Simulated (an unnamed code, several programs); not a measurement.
An 8-atom cell of RbBiF6 started from a crystallographic database, relaxed with r2SCAN in the unnamed code (plane waves, PAW): space group R-3 (No. 148), trigonal; conventional cell a = 7.710 Å, c = 7.796 Å, 16.72 Å³ an atom. Rb is surrounded by 12 F at 2.95–3.14 Å; Bi is surrounded by 6 F at 2.01 Å; F is surrounded by 1 Bi at 2.01 Å and 2 Rb at 2.95–3.14 Å. The cell was then scaled with its shape and fractional coordinates held, which makes it stiffer than a relaxed compression. Calculated for a static, non-magnetic cell.

| V (Å³/atom) | E (meV/atom) |
| --- | --- |
| 15.720 | 16.65 |
| 16.723 | 0.00 |
| 17.225 | 3.44 |
| 17.726 | 13.01 |

Problem. Pass a cubic E = c₀ + c₁u + c₂u² + c₃u³, with u = V − 16.849 Å³, through these points.

Solution. c₀ = 0.22, c₁ = +3.511, c₂ = 14.106, c₃ = -1.6803 (meV and Å³).

Problem. Where is the minimum, and what bulk modulus follows?

Solution. dE/du = 0 at u = -0.122, so V₀ = 16.73 Å³. B = V₀ d²E/dV² = 16.73 × (2c₂ + 6c₃u) = 16.73 × 29.440 = 492 meV/Å³, and 1 meV/Å³ is 0.16022 GPa: 79 GPa. A third-order Birch-Murnaghan fit to all five points gives 16.72 Å³ and 78 GPa.

Problem. Predict the energy and the pressure at the withheld volume, 16.221 Å³.

Solution. With u = -0.628: E ≈ 3.99 meV and P = −dE/dV ≈ +2.59 GPa. The run gives 3.92 meV and, from its stress, +2.58 GPa.

Run times: 5 of the runs behind this (r2SCAN single point; inputs of 8 atoms) took 6.1 to 6.7 s of wall time each (median 6.3 s), on 2 threads of Arm Neoverse V1. Launch command: `dft run input.yaml --threads 2 --pin off --max-ram 3686MiB --backend cpu --events-out ev --progress --plain --runs-dir out`. The hosts were shared with other jobs. The unnamed code was a development build.
